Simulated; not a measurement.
# Molecular dynamics of Li2O

input.yaml

```yaml
crystal:
  lattice:
    - [0.0, 4.66014, 4.66014]
    - [4.66014, 0.0, 4.66014]
    - [4.66014, 4.66014, 0.0]
  atoms:
    - { symbol: Li, position: [0.01831828, 0.1369246, 0.22067156] }
    - { symbol: Li, position: [0.34994674, 0.34214946, 0.47583586] }
    - { symbol: O, position: [0.15364307, 0.26295344, 0.33153212] }
    - { symbol: Li, position: [0.06324276, 0.11040965, 0.70452227] }
    - { symbol: Li, position: [0.35726504, 0.37275729, 0.92023485] }
    - { symbol: O, position: [0.20687565, 0.26459209, 0.83018441] }
    - { symbol: Li, position: [0.0425574, 0.61242841, 0.21428941] }
    - { symbol: Li, position: [0.29013815, 0.89691165, 0.41969811] }
    - { symbol: O, position: [0.1771014, 0.75509147, 0.31743] }
    - { symbol: Li, position: [0.05642474, 0.63567482, 0.70023459] }
    - { symbol: Li, position: [0.31430439, 0.88507156, 0.95705823] }
    - { symbol: O, position: [0.20314532, 0.7561118, 0.78343238] }
    - { symbol: Li, position: [0.55831399, 0.08951607, 0.25990115] }
    - { symbol: Li, position: [0.81611782, 0.36388565, 0.46393486] }
    - { symbol: O, position: [0.6773893, 0.22409233, 0.34589886] }
    - { symbol: Li, position: [0.56346917, 0.09058605, 0.73814004] }
    - { symbol: Li, position: [0.74435987, 0.39974889, 0.96594593] }
    - { symbol: O, position: [0.71118386, 0.22763414, 0.8241917] }
    - { symbol: Li, position: [0.52529749, 0.58176588, 0.25105434] }
    - { symbol: Li, position: [0.83689693, 0.84407401, 0.44162775] }
    - { symbol: O, position: [0.72181858, 0.75437849, 0.31081026] }
    - { symbol: Li, position: [0.56244401, 0.667695, 0.66130724] }
    - { symbol: Li, position: [0.78515624, 0.87735952, 0.97043178] }
    - { symbol: O, position: [0.68009959, 0.74587828, 0.81777416] }
basis:
  ecutwfc: 420.0
kpoints:
  mp_grid: { grid: [2, 2, 2] }
hamiltonian:
  xc: pbe
scf:
  occupations: { method: fermi_dirac, width: 0.05 }
  lower_state_search: "off"
md:
  timestep: 1
  n_steps: 400
  ensemble: nve
  temperature: 1170.0
  initial_velocities: maxwell_boltzmann
  seed: 186620
```

Run as:

```bash
$ dft run input.yaml --threads 1 --pin off --max-ram 3072MiB --backend cpu --events-out ev --progress --plain --runs-dir out
```

It goes on from the last frame of an earlier run, with new velocities.

Output, in part (step lines):

```
md step     0: t =     0.00 fs  T =  1170.0 K  F+E_penalty+E_count = -7836.60899242 eV  E_kin = 3.478387 eV  conserved = -7833.13060585 eV  (7 SCF iters)
md step     1: t =     1.00 fs  T =  1183.0 K  F+E_penalty+E_count = -7836.64770559 eV  E_kin = 3.516938 eV  conserved = -7833.13076767 eV  (6 SCF iters)
md step     2: t =     2.00 fs  T =  1191.2 K  F+E_penalty+E_count = -7836.67238472 eV  E_kin = 3.541447 eV  conserved = -7833.13093802 eV  (7 SCF iters)
md step     3: t =     3.00 fs  T =  1193.8 K  F+E_penalty+E_count = -7836.68024858 eV  E_kin = 3.549158 eV  conserved = -7833.13109033 eV  (7 SCF iters)
md step     4: t =     4.00 fs  T =  1190.0 K  F+E_penalty+E_count = -7836.66891139 eV  E_kin = 3.537710 eV  conserved = -7833.13120125 eV  (7 SCF iters)
md step     5: t =     5.00 fs  T =  1179.1 K  F+E_penalty+E_count = -7836.63673210 eV  E_kin = 3.505480 eV  conserved = -7833.13125219 eV  (3 SCF iters)
md step     6: t =     6.00 fs  T =  1161.1 K  F+E_penalty+E_count = -7836.58307853 eV  E_kin = 3.451846 eV  conserved = -7833.13123238 eV  (3 SCF iters)
md step     7: t =     7.00 fs  T =  1136.0 K  F+E_penalty+E_count = -7836.50849010 eV  E_kin = 3.377352 eV  conserved = -7833.13113796 eV  (3 SCF iters)
[... lines left out ...]
md step   400: t =   400.00 fs  T =  1044.9 K  F+E_penalty+E_count = -7836.23666030 eV  E_kin = 3.106419 eV  conserved = -7833.13024150 eV  (6 SCF iters)
```

The steps, from the saved trajectory:

| time (fs) | T (K) | potential energy less start (eV) | conserved less start (meV/atom) |
| --- | --- | --- | --- |
| 0.0 | 1170 | 0.000 | 0.00 |
| 13.0 | 897 | 0.813 | 0.05 |
| 26.0 | 829 | 1.016 | 0.03 |
| 39.0 | 1136 | 0.098 | -0.08 |
| 52.0 | 772 | 1.184 | 0.07 |
| 65.0 | 1013 | 0.467 | 0.03 |
| 78.0 | 1195 | -0.075 | -0.04 |
| 91.0 | 779 | 1.165 | 0.10 |
| 104.0 | 989 | 0.537 | -0.05 |
| 117.0 | 817 | 1.050 | 0.08 |
| 130.0 | 1119 | 0.151 | -0.04 |
| 143.0 | 826 | 1.023 | 0.02 |
| 156.0 | 886 | 0.846 | 0.00 |
| 169.0 | 1010 | 0.476 | 0.04 |
| 182.0 | 1022 | 0.439 | 0.00 |
| 195.0 | 804 | 1.089 | 0.07 |
| 208.0 | 1009 | 0.479 | 0.00 |
| 221.0 | 987 | 0.545 | -0.02 |
| 234.0 | 679 | 1.462 | 0.07 |
| 247.0 | 876 | 0.875 | 0.01 |
| 260.0 | 1061 | 0.325 | 0.04 |
| 273.0 | 1175 | -0.015 | -0.04 |
| 286.0 | 765 | 1.204 | 0.06 |
| 299.0 | 870 | 0.894 | 0.04 |
| 312.0 | 1000 | 0.504 | -0.02 |
| 325.0 | 991 | 0.530 | -0.04 |
| 338.0 | 823 | 1.031 | 0.04 |
| 351.0 | 947 | 0.662 | 0.01 |
| 364.0 | 1086 | 0.249 | -0.02 |
| 377.0 | 913 | 0.764 | 0.00 |
| 390.0 | 956 | 0.636 | -0.04 |

All steps were run. The conserved energy stayed within 0.1 meV per atom of its start (net change 0.015 meV per atom), so the integration is sound. A run of 0.4 ps of so small a system gives no equilibrium averages. Limits of this set-up: coarse k mesh.

Mean squared displacements from the first frame to the last, about the centre of mass: Li 0.08 Å², O 0.06 Å².

Last frame:

```xyz
24
Lattice="0.0000 4.6601 4.6601 4.6601 0.0000 4.6601 4.6601 4.6601 0.0000" Properties=species:S:1:pos:R:3
Li 1.784 1.072 0.793
Li 3.690 3.477 3.190
O 2.796 2.480 1.870
Li 3.652 3.514 0.934
Li 6.276 5.869 3.218
O 4.989 4.574 1.934
Li 3.834 1.321 3.141
Li 6.090 3.482 5.610
O 4.903 2.484 4.361
Li 6.160 3.454 3.311
Li 8.415 6.000 5.542
O 7.426 4.797 4.429
Li 1.548 3.711 3.165
Li 4.236 5.937 5.620
O 2.756 4.730 4.191
Li 3.741 5.886 3.198
Li 6.013 8.168 5.448
O 4.947 7.005 4.470
Li 3.577 3.485 5.518
Li 6.071 5.907 7.752
O 5.146 4.791 6.741
Li 6.325 5.481 5.598
Li 8.378 8.187 7.883
O 7.193 7.187 6.628
```

Time of the run: 23 min on 1 thread of Arm Neoverse V1, on a shared host, peak memory 0.59 GiB.
